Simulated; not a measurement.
# MnH(CO)5 (C₅HMnO₅): single points with varied inputs

Aim: run MnH(CO)5 (C₅HMnO₅) under a spread of inputs, and see what each costs and gives.

Computed with an electronic-structure code, Gaussian basis. Level: the settings change from run to run.

### Step 1. The relaxed structure

The structure was relaxed beforehand with PBE-D4/def2-SVP.

12 atoms, charge 0, spin multiplicity 1.

Atoms are counted from 1 here; the program's logs count them from 0.

Bond lengths: Mn1–H2 1.576 Å, Mn1–C3 1.833 Å, Mn1–C5 1.834 Å, Mn1–C7 1.834 Å, Mn1–C9 1.834 Å, Mn1–C11 1.834 Å, C3–O4 1.159 Å, C5–O6 1.156 Å, C7–O8 1.156 Å, C9–O10 1.156 Å, C11–O12 1.156 Å. Angles: H2–Mn1–C3 180.0°, H2–Mn1–C5 82.5°, H2–Mn1–C7 82.5°, H2–Mn1–C9 82.6°, H2–Mn1–C11 82.6°, C3–Mn1–C5 97.5°, C3–Mn1–C7 97.5°, C3–Mn1–C9 97.4°, C3–Mn1–C11 97.4°, C5–Mn1–C7 165.1°, C5–Mn1–C9 89.0°, C5–Mn1–C11 89.0°, C7–Mn1–C9 89.0°, C7–Mn1–C11 89.0°, C9–Mn1–C11 165.2°, Mn1–C3–O4 180.0°, Mn1–C5–O6 177.3°, Mn1–C7–O8 177.3° and more.

As a file:

```xyz
12

Mn    0.00006    0.00002    0.04519
H     0.00157    0.00020    1.62132
C    -0.00179   -0.00036   -1.78821
O    -0.00300   -0.00069   -2.94690
C     1.81858    0.00965    0.28166
O     2.95677    0.01572    0.48392
C    -1.81800   -0.00950    0.28526
O    -2.95579   -0.01537    0.48974
C    -0.00930    1.81872    0.28092
O    -0.01505    2.95709    0.48213
C     0.00987   -1.81859    0.28166
O     0.01609   -2.95687    0.48331
```

### Step 2. r2SCAN50/def2-SVP

Options: multiplicity 3, coordinates scaled by 1.12, finite nuclei, D3(BJ) with three-body dispersion.

in.yaml reads:

```yaml
crystal:
  periodic: [false, false, false]
  atoms:
    - {symbol: Mn, position_ang: [0.000064, 0.000018, 0.050611]}
    - {symbol: H, position_ang: [0.001757, 0.000230, 1.815884]}
    - {symbol: C, position_ang: [-0.002007, -0.000406, -2.002797]}
    - {symbol: O, position_ang: [-0.003360, -0.000777, -3.300523]}
    - {symbol: C, position_ang: [2.036815, 0.010808, 0.315458]}
    - {symbol: O, position_ang: [3.311581, 0.017612, 0.541987]}
    - {symbol: C, position_ang: [-2.036164, -0.010644, 0.319492]}
    - {symbol: O, position_ang: [-3.310486, -0.017219, 0.548513]}
    - {symbol: C, position_ang: [-0.010412, 2.036966, 0.314634]}
    - {symbol: O, position_ang: [-0.016854, 3.311935, 0.539981]}
    - {symbol: C, position_ang: [0.011059, -2.036825, 0.315454]}
    - {symbol: O, position_ang: [0.018019, -3.311698, 0.541306]}
basis:
  gaussian: {orbitals: def2-SVP, nuclear_model: gaussian}
magnetization: {spin_polarized: true, initial_magnetization: 2}
hamiltonian: {xc: {name: r2SCAN50}, dispersion: d3bjatm}
output: {forces: true}
```

The run is started by

```sh
$ dft run in.yaml --threads 4 --pin off --events-out ev --progress --plain --max-ram 9574MiB
```

Output, cut to the lines that bear on the results:

```text
Functional definition: r2SCAN50
  name "r2SCAN50"
  cite "Bursch, Neugebauer, Ehlert & Grimme, J. Chem. Phys. 156, 134105 (2022) doi:10.1063/5.0086040"
  cite "Furness, Kaplan, Ning, Perdew & Sun, J. Phys. Chem. Lett. 11, 8208 (2020) doi:10.1021/acs.jpclett.0c02405"
  cite "Furness, Kaplan, Ning, Perdew & Sun, J. Phys. Chem. Lett. 11, 9248 (2020) doi:10.1021/acs.jpclett.0c03077"
  parent r2scan
[...]
1774 factors; integrals over basis functions are off by at most 1.2e-3 eV
[...]
mean field -46714.98014563 eV, -1716.7438558010 hartree, gradient 3.2e-7 eV, S^2 3.253411; 7 other end points of the search recorded, 0 dependent functions left out
[...]
reference -46714.98015120 eV, -1716.7438560059 hartree; 49, 47 occupied and 127, 129 virtual orbitals, 1774 factors
Total energy: -46715.13681157 eV, -1716.7496131681 hartree
Atom 0 at     0.000064     0.000018     0.050611 Å, force    -0.000574    -0.000277    -0.360607 eV/Å
Atom 1 at     0.001757     0.000230     1.815884 Å, force    -0.001214    -0.000074    -1.334006 eV/Å
Atom 2 at    -0.002007    -0.000406    -2.002797 Å, force    -0.011969    -0.003491   -11.452269 eV/Å
Atom 3 at    -0.003360    -0.000777    -3.300523 Å, force     0.013298     0.003717    12.740135 eV/Å
Atom 4 at     2.036815     0.010808     0.315458 Å, force    12.789424     0.068339     2.501218 eV/Å
Atom 5 at     3.311581     0.017612     0.541987 Å, force   -13.179395    -0.070388    -2.441558 eV/Å
Atom 6 at    -2.036164    -0.010644     0.319492 Å, force   -12.784569    -0.065804     2.526155 eV/Å
Atom 7 at    -3.310486    -0.017219     0.548513 Å, force    13.174639     0.067908    -2.467302 eV/Å
Atom 8 at    -0.010412     2.036966     0.314634 Å, force    -0.072188    14.292618     2.528949 eV/Å
Atom 9 at    -0.016854     3.311935     0.539981 Å, force     0.068696   -13.597900    -2.384920 eV/Å
Atom 10 at     0.011059    -2.036825     0.315454 Å, force     0.078080   -14.291536     2.534456 eV/Å
Atom 11 at     0.018019    -3.311698     0.541306 Å, force    -0.074228    13.596889    -2.390252 eV/Å
Dipole moment:     0.000120     0.000010     0.123983 e Å
```

It took 53 s on 4 threads of Intel Xeon 6975P-C, shared host; peak memory 1.1 GiB.

Largest force 14.515 eV/Å, dipole 0.60 D, ⟨S²⟩ 3.253. The spin excess of 1.25 shows a contaminated determinant.

### Step 3. SPW92/6-31G*

Options: relativity set to scalar, the search for lower states set to full.

in.yaml reads:

```yaml
crystal:
  periodic: [false, false, false]
  atoms:
    - {symbol: Mn, position_ang: [0.000058, 0.000016, 0.045188]}
    - {symbol: H, position_ang: [0.001569, 0.000205, 1.621325]}
    - {symbol: C, position_ang: [-0.001792, -0.000363, -1.788211]}
    - {symbol: O, position_ang: [-0.003000, -0.000693, -2.946895]}
    - {symbol: C, position_ang: [1.818585, 0.009650, 0.281659]}
    - {symbol: O, position_ang: [2.956769, 0.015725, 0.483917]}
    - {symbol: C, position_ang: [-1.818004, -0.009503, 0.285261]}
    - {symbol: O, position_ang: [-2.955791, -0.015375, 0.489744]}
    - {symbol: C, position_ang: [-0.009297, 1.818720, 0.280924]}
    - {symbol: O, position_ang: [-0.015048, 2.957085, 0.482126]}
    - {symbol: C, position_ang: [0.009874, -1.818593, 0.281656]}
    - {symbol: O, position_ang: [0.016088, -2.956873, 0.483309]}
basis:
  gaussian: {orbitals: "6-31G*"}
hamiltonian: {xc: {name: SPW92}, pseudopotentials: {relativity: scalar}}
scf: {lower_state_search: full}
```

The command is unchanged.

Output:

```text
Functional definition: SPW92
  name "SPW92"
  cite "Dirac, Proc. Camb. Phil. Soc. 26, 376 (1930) doi:10.1017/S0305004100016108"
  cite "Slater, Phys. Rev. 81, 385 (1951) doi:10.1103/PhysRev.81.385"
  cite "Perdew & Wang, Phys. Rev. B 45, 13244 (1992) doi:10.1103/PhysRevB.45.13244"
  exchange = slater_x
  correlation = pw_c
1882 factors; their error is unknown
mean field evaluation 1: about -46743.7816 eV, gradient 7.7e1 eV
mean field evaluation 2: about -46608.8712 eV, gradient 2.5e2 eV
mean field evaluation 4: about -46707.6360 eV, gradient 2.0e2 eV
mean field evaluation 8: about -46753.5907 eV, gradient 1.2e-1 eV
mean field evaluation 16: about -46695.1099 eV, gradient 1.4e2 eV
mean field evaluation 32: about -46732.5099 eV, gradient 7.1e1 eV
mean field evaluation 64: about -46751.1341 eV, gradient 4.1e1 eV
mean field -46753.49107447 eV, -1718.1591063325 hartree, gradient 2.3e-5 eV, S^2 0.000000; 2 other end points of the search recorded, 0 dependent functions left out
reference -46753.49114458 eV, -1718.1591089088 hartree; 48, 48 occupied and 140, 140 virtual orbitals, 1882 factors
Total energy: -46753.49114458 eV, -1718.1591089088 hartree
Relativity: scalar
```

Run time: 2.1 s. Hardware: 4 threads of Intel Xeon 6975P-C, shared host.

### Step 4. B3LYP5/STO-3G

This run has multiplicity 3, the search for lower states set to off.

Changes to in.yaml since step 3:

```diff
@@ -16,4 +16,6 @@
 basis:
-  gaussian: {orbitals: "6-31G*"}
-hamiltonian: {xc: {name: SPW92}, pseudopotentials: {relativity: scalar}}
-scf: {lower_state_search: full}
+  gaussian: {orbitals: STO-3G}
+magnetization: {spin_polarized: true, initial_magnetization: 2}
+hamiltonian: {xc: {name: B3LYP5}}
+scf: {lower_state_search: off}
+output: {forces: true}
```

The command is unchanged.

Output:

```text
Functional definition: B3LYP5
  name "B3LYP5"
  cite "Stephens, Devlin, Chabalowski & Frisch, J. Phys. Chem. 98, 11623 (1994) doi:10.1021/j100096a001"
  cite "Becke, Phys. Rev. A 38, 3098 (1988) doi:10.1103/PhysRevA.38.3098"
  cite "Lee, Yang & Parr, Phys. Rev. B 37, 785 (1988) doi:10.1103/PhysRevB.37.785"
  cite "Vosko, Wilk & Nusair, Can. J. Phys. 58, 1200 (1980) doi:10.1139/p80-159"
  parameter a0 = 0.2
  parameter ax = 0.72
  parameter ac = 0.81
  exchange = (1 - a0 - ax)*slater_x + ax*b88_x + a0*exact_x
  correlation = (1 - ac)*vwn5_c + ac*lyp_c
these checks for a lower state are left out or cut short: stability, starts, cluster_reference, orbital_swaps, neighbouring_geometries, increment
1000 factors; integrals over basis functions are off by at most 2.8e-4 eV
mean field evaluation 1: about -46097.7355 eV, gradient 1.3e2 eV
mean field evaluation 2: about -45385.6236 eV, gradient 3.2e2 eV
mean field evaluation 4: about -46085.6974 eV, gradient 1.3e2 eV
mean field evaluation 8: about -46202.1652 eV, gradient 4.5e-1 eV
mean field evaluation 16: about -46202.3731 eV, gradient 1.1e-1 eV
mean field -46202.37468508 eV, -1697.9059525825 hartree, gradient 4.8e-6 eV, S^2 2.044755; 0 other end points of the search recorded, 0 dependent functions left out
the calculation of the forces begins
reference -46202.37485623 eV, -1697.9059588722 hartree; 49, 47 occupied and 20, 22 virtual orbitals, 1000 factors
Total energy: -46202.37485623 eV, -1697.9059588722 hartree
Atom 0 at     0.000058     0.000016     0.045188 Å, force    -0.001407     0.000115    -1.220675 eV/Å
Atom 1 at     0.001569     0.000205     1.621325 Å, force     0.000141    -0.000006     0.031356 eV/Å
Atom 2 at    -0.001792    -0.000363    -1.788211 Å, force     0.008419     0.002208     8.258475 eV/Å
Atom 3 at    -0.003000    -0.000693    -2.946895 Å, force    -0.006693    -0.001931    -6.554666 eV/Å
Atom 4 at     1.818585     0.009650     0.281659 Å, force    -7.815565     0.185826    -1.436854 eV/Å
Atom 5 at     2.956769     0.015725     0.483917 Å, force     7.451985    -0.154111     1.338229 eV/Å
Atom 6 at    -1.818004    -0.009503     0.285261 Å, force     7.812581    -0.187460    -1.452318 eV/Å
Atom 7 at    -2.955791    -0.015375     0.489744 Å, force    -7.449376     0.155638     1.352893 eV/Å
Atom 8 at    -0.009297     1.818720     0.280924 Å, force     0.124626    -7.834331    -1.424387 eV/Å
Atom 9 at    -0.015048     2.957085     0.482126 Å, force    -0.135749     5.898043     1.266592 eV/Å
Atom 10 at     0.009874    -1.818593     0.281656 Å, force    -0.127444     7.833592    -1.427277 eV/Å
Atom 11 at     0.016088    -2.956873     0.483309 Å, force     0.138482    -5.897583     1.268634 eV/Å
Dipole moment:    -0.000161    -0.000076    -0.175679 e Å
Checks for a lower state left out: stability, starts, cluster_reference, orbital_swaps, neighbouring_geometries, increment
```

Run time: 2.8 s. Hardware: 4 threads of Intel Xeon 6975P-C, shared host.

Largest force 8.258 eV/Å, dipole 0.84 D, ⟨S²⟩ 2.045.

### Step 5. B2PLYP/6-31G*

Set apart from the defaults: coordinates scaled by 0.92.

in.yaml reads:

```yaml
crystal:
  periodic: [false, false, false]
  atoms:
    - {symbol: Mn, position_ang: [0.000053, 0.000015, 0.041573]}
    - {symbol: H, position_ang: [0.001443, 0.000189, 1.491619]}
    - {symbol: C, position_ang: [-0.001648, -0.000334, -1.645154]}
    - {symbol: O, position_ang: [-0.002760, -0.000638, -2.711144]}
    - {symbol: C, position_ang: [1.673098, 0.008878, 0.259126]}
    - {symbol: O, position_ang: [2.720227, 0.014467, 0.445203]}
    - {symbol: C, position_ang: [-1.672563, -0.008743, 0.262440]}
    - {symbol: O, position_ang: [-2.719328, -0.014145, 0.450564]}
    - {symbol: C, position_ang: [-0.008553, 1.673222, 0.258450]}
    - {symbol: O, position_ang: [-0.013844, 2.720518, 0.443556]}
    - {symbol: C, position_ang: [0.009084, -1.673106, 0.259123]}
    - {symbol: O, position_ang: [0.014801, -2.720323, 0.444644]}
basis:
  gaussian: {orbitals: "6-31G*"}
hamiltonian: {xc: {name: B2PLYP}}
scf: {omitted_lower_state_checks: [starts]}
output: {forces: true}
```

Same command.

Output, cut to the lines that bear on the results:

```text
Functional definition: B2PLYP
  name "B2PLYP"
  cite "Grimme, J. Chem. Phys. 124, 034108 (2006) doi:10.1063/1.2148954"
  cite "Becke, Phys. Rev. A 38, 3098 (1988) doi:10.1103/PhysRevA.38.3098"
  cite "Lee, Yang & Parr, Phys. Rev. B 37, 785 (1988) doi:10.1103/PhysRevB.37.785"
[...]
1691 factors; integrals over basis functions are off by at most 7.8e-4 eV
[...]
mean field -46711.21210665 eV, -1716.6053829227 hartree, gradient 4.3e-6 eV, S^2 0.000000; 0 other end points of the search recorded, 0 dependent functions left out
15 core orbitals not correlated: weight in the atoms' cores, before any rotation towards them, 1.000 or more for the frozen orbitals, at most 0.000 for the correlated occupied ones
reference -46711.21231097 eV, -1716.6053904311 hartree; 33, 33 occupied and 140, 140 virtual orbitals, 1691 factors
second order -77.19561935 eV of doubles, -0.00000000 eV of singles
[...]
Atom 3 at    -0.002760    -0.000638    -2.711144 Å, force    -0.015427    -0.003999   -14.859615 eV/Å
Atom 4 at     1.673098     0.008878     0.259126 Å, force    -9.358959    -0.049818    -1.968364 eV/Å
Atom 5 at     2.720227     0.014467     0.445203 Å, force    14.470768     0.077101     2.567324 eV/Å
Atom 6 at    -1.672563    -0.008743     0.262440 Å, force     9.355027     0.048366    -1.986707 eV/Å
Atom 7 at    -2.719328    -0.014145     0.450564 Å, force   -14.465460    -0.074893     2.595664 eV/Å
Atom 8 at    -0.008553     1.673222     0.258450 Å, force     0.047198    -9.364385    -1.957035 eV/Å
Atom 9 at    -0.013844     2.720518     0.443556 Å, force    -0.073308    14.473904     2.554487 eV/Å
Atom 10 at     0.009084    -1.673106     0.259123 Å, force    -0.051288     9.364110    -1.961303 eV/Å
Atom 11 at     0.014801    -2.720323     0.444644 Å, force     0.078932   -14.473345     2.560432 eV/Å
Dipole moment:     0.000035    -0.000022     0.058572 e Å
Checks for a lower state left out: starts
```

It took 10 s on 4 threads of Intel Xeon 6975P-C, shared host; peak memory 0.73 GiB.

Largest force 14.860 eV/Å, dipole 0.28 D.

### Step 6. The runs in one table

| level | charge | multiplicity | geometry | functions | energy (eV) | time |
| --- | --- | --- | --- | --- | --- | --- |
| r2SCAN50/def2-SVP | 0 | 3 | scaled | 176 | -46715.137 | 53 s |
| SPW92/6-31G* | 0 | 1 | relaxed | 188 | -46753.491 | 2.1 s |
| B3LYP5/STO-3G | 0 | 3 | relaxed | 69 | -46202.375 | 2.8 s |
| B2PLYP/6-31G* | 0 | 1 | scaled | 188 | -46732.055 | 10 s |

### Step 7. Summary of results

| quantity | value |
| --- | --- |
| runs | 4 |
| quickest | SPW92/6-31G*, 2.1 s |
| slowest | r2SCAN50/def2-SVP, 53 s |

In words: The runs differ in state or geometry as well as level, so their energies can't be set against each other. r2SCAN50/def2-SVP took 25 times as long as SPW92/6-31G*. The jobs differ in tasks and options as well as level.
